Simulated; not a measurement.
# CsLuS2: elastic constants, part 3 of 4

Aim: the elastic tensor from the stress of slightly strained cells, and the moduli that follow. Runs: cell and atoms relaxed (PAW); reference run (PAW, LAPW and crystal datasets).

DFT PBEsol. Earlier steps stand in the parts before.

**5. Reference run, LAPW**

Contents of input.yaml:

```yaml
crystal:
  lattice:
    - [1.9756137027, 1.14062110307, 7.90730269405]
    - [-1.9756137027, 1.14062110307, 7.90730269405]
    - [0.0, -2.28124220614, 7.90730269405]
  atoms:
    - { symbol: Cs, position: [0.0, 0.0, 0.0] }
    - { symbol: Lu, position: [0.5, 0.5, 0.5] }
    - { symbol: S, position: [0.773007036426, 0.773007036426, 0.773007036426] }
    - { symbol: S, position: [0.226992963574, 0.226992963574, 0.226992963574] }
kpoints:
  mp_grid: { grid: [6, 6, 6] }
scf:
  occupations: { method: fixed }
hamiltonian:
  xc: pbesol
  pseudopotentials: { kind: all_electron, lapw: { basis_error: 0.001 } }
elastic:
  mode: relaxed_ion
  stencil: two_point
  amplitude: 0.008
```

On the command line:

```
$ dft run input.yaml --threads 2 --pin off --max-ram 5120MiB --backend cpu --events-out ev --progress --plain --runs-dir out
```

The program printed:

```text
LAPW: plane waves up to 7.973 Å⁻¹, error target 1.0e-3 eV per atom; small_component_spin mean_spin; S in spheres of 1.106 Å, 14 of its electrons in bands, Dirac shells []; Cs in spheres of 1.506 Å, 27 of its electrons in bands, Dirac shells []; Lu in spheres of 1.506 Å, 35 of its electrons in bands, Dirac shells [] (how accurate: hamiltonian.pseudopotentials.lapw.basis_error, Limitations)
Engine: dft
Pseudopotentials: kind: all_electron
Pseudopotential: Cs, LAPW, valence charge 27, lapw/all_electron/scalar/gaussian/Cs, Koelling and Harmon's equation, gaussian nucleus
Pseudopotential: Lu, LAPW, valence charge 35, lapw/all_electron/scalar/gaussian/Lu, Koelling and Harmon's equation, gaussian nucleus
Pseudopotential: S, LAPW, valence charge 14, lapw/all_electron/scalar/gaussian/S, Koelling and Harmon's equation, gaussian nucleus
Functional definition: PBEsol
  exchange = pbesol_x
  correlation = pbesol_c
davidson cushion auto → on  (no smearing: the cushion is to keep the highest requested band from converging to the state above it; pin scf.eigensolver.cushion to override)
Crystal: 4 atoms, lattice volume = 106.911 Å³
Basis set: ecut = 242.19223580120604 eV, 903 PW (Γ), FFT grids on a1−a3, a2−a3, a3, exchange–correlation at level 2
Bands: 54, of which v1, the nominal top of the filled ones, is band 45 counted from 1 (44 counted from 0)
Symmetry: 12 space group operations
Space group: R-3m (ITA 166), of the structure as read, at distance tolerance 4.7e-5 Å
k-points: 32 of 216
Non-local potential: Cs, projectors of the file, none
Non-local potential: Lu, projectors of the file, none
Non-local potential: S, projectors of the file, none
Initial density: superposition of atomic densities (chi_scale 0.1, normalization cell, long waves kept (reshape's long-wave potential 0.29 eV rms))
Initial wavefunctions: plane waves of lowest kinetic energy (no species holds an atomic orbital)
Functional: x = pbesol(κ = 0.804, μ = 0.12345679012345678), c = pbesol(β = 0.046)
iter 1 solved again at ethr=3.38e-3 eV; its pass at ethr=1.00e-1 eV (dr2=3.05e0 eV) is discarded
SCF iter   1: F=—  HF=-629622.275808 eV  |F-HF|=—  |Δ(HF+E_count)|=         —  Δρ=3.61e-2  dr2=3.05e0  ethr=3.38e-3  ⟨swp⟩=2.0  Hψ=11190  notcnv=0
preconditioner: auto → Resta (q_TF=auto, 2.651 Å⁻¹)  ε∞=4.2  [insulator: Δε(μ)=2.903 eV  Ē_g=13.302 eV  n_scr=36 (ndim 8)  ℏωp=23.8 eV  f_vac=0.053  ε∞_Penn≈4.2]
SCF iter   2: F=—  HF=-629621.332160 eV  |F-HF|=—  |Δ(HF+E_count)|=   9.44e-1  Δρ=1.55e-2  dr2=6.05e-1  ethr=3.38e-3  ⟨swp⟩=3.0  Hψ=5547  notcnv=0
SCF iter   3: F=—  HF=-629621.263047 eV  |F-HF|=—  |Δ(HF+E_count)|=   6.91e-2  Δρ=8.88e-3  dr2=1.88e-1  ethr=6.73e-4  ⟨swp⟩=2.8  Hψ=5446  notcnv=0
SCF iter   4: F=—  HF=-629621.171513 eV  |F-HF|=—  |Δ(HF+E_count)|=   9.15e-2  Δρ=4.93e-3  dr2=5.61e-2  ethr=2.09e-4  ⟨swp⟩=2.9  Hψ=5447  notcnv=0
iter 5 solved again at ethr=5.12e-6 eV; its pass at ethr=6.23e-5 eV (dr2=4.61e-3 eV) is discarded
SCF iter   5: F=—  HF=-629621.160627 eV  |F-HF|=—  |Δ(HF+E_count)|=         —  Δρ=1.63e-3  dr2=4.61e-3  ethr=5.12e-6  ⟨swp⟩=2.0  Hψ=9491  notcnv=0
the basis was enlarged: its passes take 374.0 KiB over the memory plan, 2 of 2 planned eigensolver slots
SCF iter   6: F=—  HF=-629621.161709 eV  |F-HF|=—  |Δ(HF+E_count)|=   1.08e-3  Δρ=4.40e-4  dr2=3.67e-4  ethr=5.12e-6  ⟨swp⟩=3.0  Hψ=5762  notcnv=0
SCF iter   7: F=—  HF=-629621.161919 eV  |F-HF|=—  |Δ(HF+E_count)|=   2.10e-4  Δρ=1.29e-4  dr2=2.87e-5  ethr=4.08e-7  ⟨swp⟩=3.4  Hψ=5953  notcnv=0  defer=1
SCF iter   8: F=—  HF=-629621.161943 eV  |F-HF|=—  |Δ(HF+E_count)|=   2.37e-5  Δρ=3.44e-5  dr2=2.38e-6  ethr=3.18e-8  ⟨swp⟩=3.6  Hψ=6018  notcnv=0
SCF iter   9: F=—  HF=-629621.161945 eV  |F-HF|=—  |Δ(HF+E_count)|=   2.30e-6  Δρ=1.23e-5  dr2=2.60e-7  ethr=2.64e-9  ⟨swp⟩=3.9  Hψ=6065  notcnv=0
SCF iter  10: F=—  HF=-629621.161946 eV  |F-HF|=—  |Δ(HF+E_count)|=   3.01e-7  Δρ=2.97e-6  dr2=1.72e-8  ethr=2.89e-10  ⟨swp⟩=3.8  Hψ=6124  notcnv=0
SCF iter  11: F=—  HF=-629621.161946 eV  |F-HF|=—  |Δ(HF+E_count)|=   7.45e-9  Δρ=9.40e-7  dr2=1.92e-9  ethr=1.92e-11  ⟨swp⟩=3.5  Hψ=6043  notcnv=0
SCF iter  12: F=—  HF=-629621.161946 eV  |F-HF|=—  |Δ(HF+E_count)|=    0.00e0  Δρ=3.70e-7  dr2=2.33e-10  ethr=8.08e-12 (applied; sched 2.13e-12)  ⟨swp⟩=3.0  Hψ=5584  notcnv=0
SCF iter  13: F=—  HF=-629621.161946 eV  |F-HF|=—  |Δ(HF+E_count)|=  6.98e-10  Δρ=1.22e-7  dr2=2.03e-11  ethr=7.71e-12 (applied; sched 1.00e-12)  ⟨swp⟩=2.0  Hψ=5440  notcnv=0
SCF iter  14: F=—  HF=-629621.161946 eV  |F-HF|=—  |Δ(HF+E_count)|=  8.15e-10  Δρ=4.28e-8  dr2=2.12e-12  ethr=7.71e-12 (applied; sched 1.00e-12)  ⟨swp⟩=2.0  Hψ=5440  notcnv=0
SCF iter  15: F=—  HF=-629621.161946 eV  |F-HF|=—  |Δ(HF+E_count)|=  5.82e-10  Δρ=2.33e-8  dr2=6.42e-13  ethr=7.71e-12 (applied; sched 1.00e-12)  ⟨swp⟩=2.0  Hψ=5440  notcnv=0
SCF iter  16: F=—  HF=-629621.161946 eV  |F-HF|=—  |Δ(HF+E_count)|=    0.00e0  Δρ=6.90e-9  dr2=7.32e-14  ethr=7.71e-12 (applied; sched 1.00e-12)  ⟨swp⟩=2.0  Hψ=5440  notcnv=0
SCF iter  17: F=-629621.161946 eV  HF=-629621.161946 eV  |F-HF|=2.33e-10  |Δ(HF+E_count)|=  2.33e-10  Δρ=1.85e-9  dr2=7.93e-15  ethr=7.71e-12 (applied; sched 1.00e-12)  ⟨swp⟩=2.0  Hψ=5440  notcnv=0
SCF 1 converged in 17 iterations: F = -629621.161946 eV  dr2 = 7.93e-15
relax step   1: F+E_penalty+E_count = -629621.16194568 eV  Δ(F+E_penalty+E_count) = +0.000e0 eV  max|allowed force component| = 1.390e-3 eV/Å  Δτ_max = 0.0000 Å  (17 SCF iters, accepted)
Initial density: handed on by an earlier stage of this run
Initial wavefunctions: plane waves of lowest kinetic energy (no species holds an atomic orbital; no wavefunctions were taken with the density)
iter 1 solved again at ethr=1.42e-8 eV; its pass at ethr=1.00e-1 eV (dr2=1.28e-5 eV) is discarded
SCF iter   1: F=—  HF=-629621.161946 eV  |F-HF|=—  |Δ(HF+E_count)|=         —  Δρ=1.95e-5  dr2=2.75e-6  ethr=1.42e-8  ⟨swp⟩=6.0  Hψ=15546  notcnv=0
preconditioner: auto → Resta (q_TF=auto, 2.651 Å⁻¹)  ε∞=5.2  [insulator: Δε(μ)=1.847 eV  Ē_g=10.779 eV  n_scr=36 (ndim 8)  ℏωp=22.1 eV  f_vac=0.120  ε∞_Penn≈5.2]
SCF iter   2: F=—  HF=-629621.161946 eV  |F-HF|=—  |Δ(HF+E_count)|=   3.94e-7  Δρ=7.49e-6  dr2=4.99e-7  ethr=3.06e-9  ⟨swp⟩=3.0  Hψ=5551  notcnv=0
iter 3 solved again at ethr=2.43e-11 eV; its pass at ethr=5.54e-10 eV (dr2=2.18e-8 eV) is discarded
SCF iter   3: F=—  HF=-629621.161946 eV  |F-HF|=—  |Δ(HF+E_count)|=   1.12e-7  Δρ=2.08e-6  dr2=2.18e-8  ethr=2.43e-11  ⟨swp⟩=2.0  Hψ=9606  notcnv=0
SCF iter   4: F=—  HF=-629621.161946 eV  |F-HF|=—  |Δ(HF+E_count)|=  9.31e-10  Δρ=6.71e-7  dr2=1.10e-9  ethr=2.43e-11  ⟨swp⟩=3.0  Hψ=5740  notcnv=0
SCF iter   5: F=—  HF=-629621.161946 eV  |F-HF|=—  |Δ(HF+E_count)|=   4.54e-9  Δρ=4.83e-7  dr2=6.18e-10  ethr=7.76e-12 (applied; sched 1.22e-12)  ⟨swp⟩=2.1  Hψ=5442  notcnv=0
SCF iter   6: F=—  HF=-629621.161946 eV  |F-HF|=—  |Δ(HF+E_count)|=  6.98e-10  Δρ=2.33e-7  dr2=1.43e-10  ethr=7.71e-12 (applied; sched 1.00e-12)  ⟨swp⟩=2.0  Hψ=5440  notcnv=0
SCF iter   7: F=—  HF=-629621.161946 eV  |F-HF|=—  |Δ(HF+E_count)|=  6.98e-10  Δρ=7.63e-8  dr2=1.43e-11  ethr=7.71e-12 (applied; sched 1.00e-12)  ⟨swp⟩=2.0  Hψ=5440  notcnv=0
SCF iter   8: F=—  HF=-629621.161946 eV  |F-HF|=—  |Δ(HF+E_count)|=    0.00e0  Δρ=2.11e-8  dr2=7.34e-13  ethr=7.71e-12 (applied; sched 1.00e-12)  ⟨swp⟩=2.0  Hψ=5440  notcnv=0
SCF iter   9: F=—  HF=-629621.161946 eV  |F-HF|=—  |Δ(HF+E_count)|=  2.33e-10  Δρ=6.72e-9  dr2=1.02e-13  ethr=7.71e-12 (applied; sched 1.00e-12)  ⟨swp⟩=2.0  Hψ=5440  notcnv=0
SCF iter  10: F=-629621.161946 eV  HF=-629621.161946 eV  |F-HF|=3.49e-10  |Δ(HF+E_count)|=  4.66e-10  Δρ=2.10e-9  dr2=8.23e-15  ethr=7.71e-12 (applied; sched 1.00e-12)  ⟨swp⟩=2.0  Hψ=5440  notcnv=0
SCF 2 converged in 10 iterations: F = -629621.161946 eV  dr2 = 8.23e-15
relax step   2: F+E_penalty+E_count = -629621.16194558 eV  Δ(F+E_penalty+E_count) = +1.009e-7 eV  max|allowed force component| = 1.684e-3 eV/Å  Δτ_max = 0.0003 Å  (10 SCF iters, rejected (line search))
Initial wavefunctions: those handed on with the density
iter 1 solved again at ethr=3.94e-10 eV; its pass at ethr=1.00e-1 eV (dr2=3.55e-7 eV) is discarded
SCF iter   1: F=—  HF=-629621.161946 eV  |F-HF|=—  |Δ(HF+E_count)|=         —  Δρ=1.07e-5  dr2=8.24e-7  ethr=3.94e-10  ⟨swp⟩=4.8  Hψ=9302  notcnv=0
preconditioner: auto → Resta (q_TF=auto, 2.651 Å⁻¹)  ε∞=5.2  [insulator: Δε(μ)=1.847 eV  Ē_g=10.779 eV  n_scr=36 (ndim 8)  ℏωp=22.1 eV  f_vac=0.119  ε∞_Penn≈5.2]
SCF iter   2: F=—  HF=-629621.161946 eV  |F-HF|=—  |Δ(HF+E_count)|=   4.81e-8  Δρ=4.10e-6  dr2=1.49e-7  ethr=3.94e-10  ⟨swp⟩=3.0  Hψ=5830  notcnv=0
iter 3 solved again at ethr=7.37e-12 eV; its pass at ethr=1.66e-10 eV (dr2=6.63e-9 eV) is discarded
SCF iter   3: F=—  HF=-629621.161946 eV  |F-HF|=—  |Δ(HF+E_count)|=   3.26e-8  Δρ=1.11e-6  dr2=6.63e-9  ethr=7.37e-12  ⟨swp⟩=2.0  Hψ=9580  notcnv=0
SCF iter   4: F=—  HF=-629621.161946 eV  |F-HF|=—  |Δ(HF+E_count)|=   2.33e-9  Δρ=3.88e-7  dr2=3.66e-10  ethr=8.17e-12 (applied; sched 7.37e-12)  ⟨swp⟩=3.0  Hψ=5720  notcnv=0
SCF iter   5: F=—  HF=-629621.161946 eV  |F-HF|=—  |Δ(HF+E_count)|=  5.82e-10  Δρ=2.09e-7  dr2=1.26e-10  ethr=7.71e-12 (applied; sched 1.00e-12)  ⟨swp⟩=2.0  Hψ=5440  notcnv=0
SCF iter   6: F=—  HF=-629621.161946 eV  |F-HF|=—  |Δ(HF+E_count)|=  8.15e-10  Δρ=1.46e-7  dr2=5.60e-11  ethr=7.71e-12 (applied; sched 1.00e-12)  ⟨swp⟩=2.0  Hψ=5440  notcnv=0
SCF iter   7: F=—  HF=-629621.161946 eV  |F-HF|=—  |Δ(HF+E_count)|=  4.66e-10  Δρ=5.96e-8  dr2=1.01e-11  ethr=7.71e-12 (applied; sched 1.00e-12)  ⟨swp⟩=2.0  Hψ=5440  notcnv=0
SCF iter   8: F=—  HF=-629621.161946 eV  |F-HF|=—  |Δ(HF+E_count)|=  6.98e-10  Δρ=1.38e-8  dr2=4.35e-13  ethr=7.71e-12 (applied; sched 1.00e-12)  ⟨swp⟩=2.0  Hψ=5440  notcnv=0
SCF iter   9: F=-629621.161946 eV  HF=-629621.161946 eV  |F-HF|=1.16e-10  |Δ(HF+E_count)|=  3.49e-10  Δρ=4.47e-9  dr2=3.91e-14  ethr=7.71e-12 (applied; sched 1.00e-12)  ⟨swp⟩=2.0  Hψ=5440  notcnv=0
SCF 3 converged in 9 iterations: F = -629621.161946 eV  dr2 = 3.91e-14
relax step   3: F+E_penalty+E_count = -629621.16194589 eV  Δ(F+E_penalty+E_count) = -2.091e-7 eV  max|allowed force component| = 1.536e-7 eV/Å  Δτ_max = 0.0002 Å  (9 SCF iters, accepted)
[... 52 lines left out ...]
relax step   1: F+E_penalty+E_count = -629621.16098441 eV  Δ(F+E_penalty+E_count) = +0.000e0 eV  max|allowed force component| = 4.308e-2 eV/Å  Δτ_max = 0.0000 Å  (12 SCF iters, accepted)
[... 14 lines left out ...]
relax step   2: F+E_penalty+E_count = -629621.16131804 eV  Δ(F+E_penalty+E_count) = -3.336e-4 eV  max|allowed force component| = 2.166e-3 eV/Å  Δτ_max = 0.0080 Å  (11 SCF iters, accepted)
SCF iter   1: F=—  HF=-629621.161319 eV  |F-HF|=—  |Δ(HF+E_count)|=         —  Δρ=1.77e-5  dr2=1.62e-6  ethr=7.69e-9  ⟨swp⟩=3.8  Hψ=13508  notcnv=0
preconditioner: auto → Resta (q_TF=auto, 2.651 Å⁻¹)  ε∞=5.2  [insulator: Δε(μ)=1.846 eV  Ē_g=10.779 eV  n_scr=36 (ndim 8)  ℏωp=22.1 eV  f_vac=0.119  ε∞_Penn≈5.2]
SCF iter   2: F=—  HF=-629621.161319 eV  |F-HF|=—  |Δ(HF+E_count)|=   2.35e-7  Δρ=8.01e-6  dr2=3.23e-7  ethr=1.80e-9  ⟨swp⟩=3.0  Hψ=11689  notcnv=0
iter 3 solved again at ethr=1.65e-11 eV; its pass at ethr=3.59e-10 eV (dr2=1.49e-8 eV) is discarded
SCF iter   3: F=—  HF=-629621.161319 eV  |F-HF|=—  |Δ(HF+E_count)|=   7.90e-8  Δρ=2.30e-6  dr2=1.48e-8  ethr=1.65e-11  ⟨swp⟩=2.0  Hψ=20531  notcnv=0
SCF iter   4: F=—  HF=-629621.161319 eV  |F-HF|=—  |Δ(HF+E_count)|=   3.84e-9  Δρ=6.33e-7  dr2=8.26e-10  ethr=1.65e-11  ⟨swp⟩=3.0  Hψ=12249  notcnv=0
SCF iter   5: F=—  HF=-629621.161319 eV  |F-HF|=—  |Δ(HF+E_count)|=  3.49e-10  Δρ=3.27e-7  dr2=2.34e-10  ethr=7.71e-12 (applied; sched 1.00e-12)  ⟨swp⟩=2.0  Hψ=11560  notcnv=0
SCF iter   6: F=—  HF=-629621.161319 eV  |F-HF|=—  |Δ(HF+E_count)|=  6.98e-10  Δρ=2.21e-7  dr2=9.95e-11  ethr=7.71e-12 (applied; sched 1.00e-12)  ⟨swp⟩=2.0  Hψ=11560  notcnv=0
SCF iter   7: F=—  HF=-629621.161319 eV  |F-HF|=—  |Δ(HF+E_count)|=  4.66e-10  Δρ=8.77e-8  dr2=1.77e-11  ethr=7.71e-12 (applied; sched 1.00e-12)  ⟨swp⟩=2.0  Hψ=11560  notcnv=0
SCF iter   8: F=—  HF=-629621.161319 eV  |F-HF|=—  |Δ(HF+E_count)|=  2.33e-10  Δρ=1.92e-8  dr2=9.04e-13  ethr=7.71e-12 (applied; sched 1.00e-12)  ⟨swp⟩=2.0  Hψ=11560  notcnv=0
SCF iter   9: F=-629621.161319 eV  HF=-629621.161319 eV  |F-HF|=2.33e-10  |Δ(HF+E_count)|=  1.16e-10  Δρ=6.50e-9  dr2=7.76e-14  ethr=7.71e-12 (applied; sched 1.00e-12)  ⟨swp⟩=2.0  Hψ=11560  notcnv=0
SCF 30 converged in 9 iterations: F = -629621.161319 eV  dr2 = 7.76e-14
relax step   3: F+E_penalty+E_count = -629621.16131877 eV  Δ(F+E_penalty+E_count) = -7.348e-7 eV  max|allowed force component| = 1.663e-5 eV/Å  Δτ_max = 0.0003 Å  (9 SCF iters, accepted)
iter 1 solved again at ethr=1.00e-12 eV; its pass at ethr=1.00e-1 eV (dr2=9.78e-14 eV) is discarded
SCF iter   1: F=—  HF=-629621.161319 eV  |F-HF|=—  |Δ(HF+E_count)|=         —  Δρ=1.08e-8  dr2=1.07e-13  ethr=5.40e-12 (applied; sched 1.00e-12)  ⟨swp⟩=2.0  Hψ=15980  notcnv=0
SCF iter   2: F=-629621.161319 eV  HF=-629621.161319 eV  |F-HF|=6.98e-10  |Δ(HF+E_count)|=   1.06e-7  Δρ=5.58e-9  dr2=4.76e-14  ethr=7.71e-12 (applied; sched 1.00e-12)  ⟨swp⟩=2.0  Hψ=11560  notcnv=0
SCF 31 converged in 2 iterations: F = -629621.161319 eV  dr2 = 4.76e-14
SCF converged after 8 iterations
Free energy (F): -629621.161946 eV
Harris-Foulkes:  -629621.161946 eV  (|F-HF|=2.33e-10)
Internal energy: -629621.161946 eV  (E = F + TS)
E sigma→0 (E₀):  -629621.161946 eV
Fermi energy:    9.736603 eV
--- Per-component energies (eV) ---
  E_band       = -6080.558966
  E_kinetic    = 686267.484196
  E_xc         = -14606.509261
  E_electrostatic = -1301282.136881  (all electrons and nuclei)
  E_smearing   = -0.000000  (= −TS)
  E_closure    = 0.000000  (closes the sum)
  E_atoms      = -629599.223896  (free atoms, spherical and without spin; not in F)
  Σ components = -629621.161946   (vs F -629621.161946, Δ=0.00e0)
  Basis errors (estimates in eV, not in F): energy 3.9e-4 per atom: plane waves 3.6e-4 (2.0e-4 summed), levels above the bands 0.0e0, relativity 2.7e-8, radial functions 2.9e-5, core shells 1.1e-6; eigenvalues (radial functions only) 1.7e-5; not estimated: angular momenta, meshes, grids; target (lapw.basis_error) 1.0e-3; muffin-tin radii S 1.106 Å, Cs 1.506 Å, Lu 1.506 Å
--- Forces (eV/Å), atoms counted from 1 ---
  atom   1  Cs     0.00000000    -0.00000000     0.00000000
  atom   2  Lu     0.00000000     0.00000000     0.00000000
  atom   3  S      0.00000000    -0.00000000    -0.00000005
  atom   4  S      0.00000000     0.00000000     0.00000005
  max |Σ_I F_I| component: 6.62e-24 eV/Å
--- Stress (GPa, compression-positive) ---
        0.015042       0.000000       0.000000
        0.000000       0.015042       0.000000
        0.000000       0.000000      -0.011586
  P = ⅓ Tr σ = 0.0062 GPa (0.062 kbar)
--- Band table (eV; the first three rows and the last of 32) ---
  k-point 0: bands = ["-204.3187", "-193.5997", "-193.5997", "-175.6962", "-175.6902", "-175.6902", "-175.6763", "-175.6763", "-144.9592", "-144.9592", "-144.9193", "-138.6483", "-138.6483", "-138.6483", "-138.6483", "-138.6462", "-138.6462", "-58.6355", "-58.6355", "-58.5987", "-58.5987", "-58.5904", "-45.1430", "-15.8992", "-15.7851", "-15.7851", "-11.4964", "-2.0457", "-1.3721", "2.0993", "2.4434", "2.4434", "6.0481", "6.0481", "6.0803", "6.0934", "6.1117", "6.1117", "6.1444", "6.4886", "7.9429", "7.9429", "9.6313", "9.7366", "9.7366", "12.4956", "13.3547", "13.3717", "13.3717", "15.0023", "15.0023", "15.0977", "15.5707", "16.4562"]
  k-point 1: bands = ["-204.3187", "-193.5997", "-193.5997", "-175.6962", "-175.6902", "-175.6902", "-175.6763", "-175.6763", "-144.9592", "-144.9592", "-144.9193", "-138.6483", "-138.6483", "-138.6483", "-138.6483", "-138.6462", "-138.6462", "-58.6355", "-58.6355", "-58.5987", "-58.5987", "-58.5904", "-45.1422", "-15.8922", "-15.8194", "-15.7925", "-11.4394", "-1.8640", "-1.3264", "1.9602", "2.0639", "2.3376", "6.0402", "6.0571", "6.0818", "6.0926", "6.0956", "6.1107", "6.1296", "6.8323", "7.7439", "8.0481", "8.6423", "9.3949", "9.4764", "12.8831", "13.3324", "13.9597", "14.2171", "14.5581", "15.3469", "15.4068", "16.3060", "16.5341"]
  k-point 2: bands = ["-204.3187", "-193.5997", "-193.5997", "-175.6962", "-175.6902", "-175.6902", "-175.6763", "-175.6763", "-144.9592", "-144.9592", "-144.9193", "-138.6483", "-138.6483", "-138.6483", "-138.6483", "-138.6462", "-138.6462", "-58.6355", "-58.6353", "-58.5987", "-58.5987", "-58.5903", "-45.1406", "-15.8888", "-15.8760", "-15.8072", "-11.3212", "-1.5016", "-1.2341", "1.2257", "1.9918", "2.1383", "6.0445", "6.0629", "6.0702", "6.0969", "6.1069", "6.1106", "6.1144", "6.7765", "7.3317", "8.0411", "8.2109", "8.9156", "9.0297", "12.4225", "13.1956", "14.3810", "14.8725", "15.5539", "15.7506", "16.2280", "16.4953", "17.1060"]
  k-point 31: bands = ["-204.3187", "-193.5997", "-193.5997", "-175.6962", "-175.6902", "-175.6902", "-175.6763", "-175.6763", "-144.9592", "-144.9592", "-144.9193", "-138.6483", "-138.6483", "-138.6483", "-138.6483", "-138.6462", "-138.6462", "-58.6355", "-58.6355", "-58.5987", "-58.5987", "-58.5904", "-45.1430", "-15.8993", "-15.7851", "-15.7851", "-11.4958", "-2.2221", "-1.0802", "1.8620", "2.4429", "2.4429", "6.0458", "6.0472", "6.0472", "6.0924", "6.1117", "6.1117", "6.1444", "7.0993", "7.9824", "7.9824", "8.7951", "9.6417", "9.6417", "12.8945", "13.4134", "13.4571", "13.4571", "15.0454", "15.5581", "15.5581", "16.0663", "16.1236"]
--- Elastic constants: 3 strain directions × 2 members + reference (group order 12) ---
  dense FFT box of the reference and of every strained cell: 24×24×48 on a1−a3, a2−a3, a3
  strains applied: 11, 33, 23; error gains: componentwise 1.00 (the most a stress slope's error grows in a printed constant), spectral 1.41 (1 for all six strains in a standard setting)
  reference relaxed by the batch: 3 steps; max|allowed force component| 1.39e-3 eV/Å at the deck's positions, 1.54e-7 at the last accepted step, 4.74e-8 by the solve of record
  largest displacement 1.5e-4 Å; the constants are those of the deck's cell at these positions:
  atoms:
    - { symbol: Cs, position: [-5.276777035734577e-37, 5.2767770357253476e-37, -4.6149931171748345e-49] }
    - { symbol: Lu, position: [0.5, 0.5, 0.5] }
    - { symbol: S, position: [0.7730006574138936, 0.7730006574138936, 0.7730006574138936] }
    - { symbol: S, position: [0.2269993425861064, 0.2269993425861064, 0.2269993425861064] }
  C = ∂σ_k/∂η_j (tension-positive GPa; Voigt order 11 22 33 23 13 12):
        88.117     23.024     26.527     10.518      0.000      0.000
        23.024     88.117     26.527    -10.518      0.000      0.000
        26.483     26.483    100.771      0.000      0.000      0.000
        10.522    -10.522     -0.000     28.967      0.000      0.000
         0.000     -0.000      0.000      0.000     28.967     10.522
         0.000     -0.000     -0.000      0.000     10.518     32.547
  reference stress σ⁰ (GPa):     -0.015     -0.015      0.012     -0.000      0.000      0.000
  no Pulay correction (none for the plane-wave cutoff is built on LAPW): the batch's stresses and constants are at fixed plane waves
  C* (energy form; C + prestress term) asymmetry max|C*_kj − C*_jk| = 1.719e-2 GPa — a small one proves nothing (zero by symmetry where the batch's group is 432, −43m or m−3m); a large one is finite-difference/SCF noise where every solve meets its electron count
  moduli (Voigt/Reuss/Hill, GPa): K = 47.67/47.39/47.53   G = 31.49/28.24/29.87   E = 74.08   ν = 0.240
  mechanically stable: yes (min eigenvalue of sym C = 20.09 GPa)
  where every solve meets its electron count the energy-path curvature estimates C_jj along a normal strain and C_jj − ¼(σ⁰_aa + σ⁰_bb) along a shear (ab), closely only under elastic.basis: deformed
  strain η (Voigt 11):  stress-route row diagonal C_11 = 88.12 GPa, energy-path curvature d²(F+E_count)/dδ²/Ω₀ = 88.10 GPa
         δ    σ_11 (GPa)             F (eV)   n_scf  n_hpsi   n_pw
    -8.000e-3      -0.7356     -629621.1599563       2   28378    931   relax 5 steps, max|allowed force component| 2.83e-7 eV/Å
     8.000e-3       0.6742     -629621.1601730       2   28374    931   relax 3 steps, max|allowed force component| 6.88e-6 eV/Å
  strain η (Voigt 33):  stress-route row diagonal C_33 = 100.77 GPa, energy-path curvature d²(F+E_count)/dδ²/Ω₀ = 100.77 GPa
         δ    σ_33 (GPa)             F (eV)   n_scf  n_hpsi   n_pw
    -8.000e-3      -0.8107     -629621.1598272       2   13350    931   relax 3 steps, max|allowed force component| 2.91e-7 eV/Å
     8.000e-3       0.8016     -629621.1597611       2   13344    931   relax 3 steps, max|allowed force component| 7.90e-7 eV/Å
  strain η (Voigt 23):  stress-route row diagonal C_44 = 28.97 GPa, energy-path curvature d²(F+E_count)/dδ²/Ω₀ = 28.97 GPa
         δ    σ_23 (GPa)             F (eV)   n_scf  n_hpsi   n_pw
    -8.000e-3      -0.2271     -629621.1613358       2   28366    931   relax 4 steps, max|allowed force component| 5.42e-7 eV/Å
     8.000e-3       0.2363     -629621.1613188       2   28378    931   relax 3 steps, max|allowed force component| 1.66e-5 eV/Å
```

It took 6.5 min on 2 threads of Intel Xeon 6975P-C (Granite Rapids), shared host; peak memory 0.94 GiB.

C in GPa (Voigt order xx, yy, zz, yz, xz, xy):

```
 88.1  23.0  26.5  10.5   0.0   0.0
 23.0  88.1  26.5 -10.5   0.0   0.0
 26.5  26.5 100.8   0.0   0.0   0.0
 10.5 -10.5   0.0  29.0   0.0   0.0
  0.0   0.0   0.0   0.0  29.0  10.5
  0.0   0.0   0.0   0.0  10.5  32.5
```

(Part 3 of 4 ends here.)
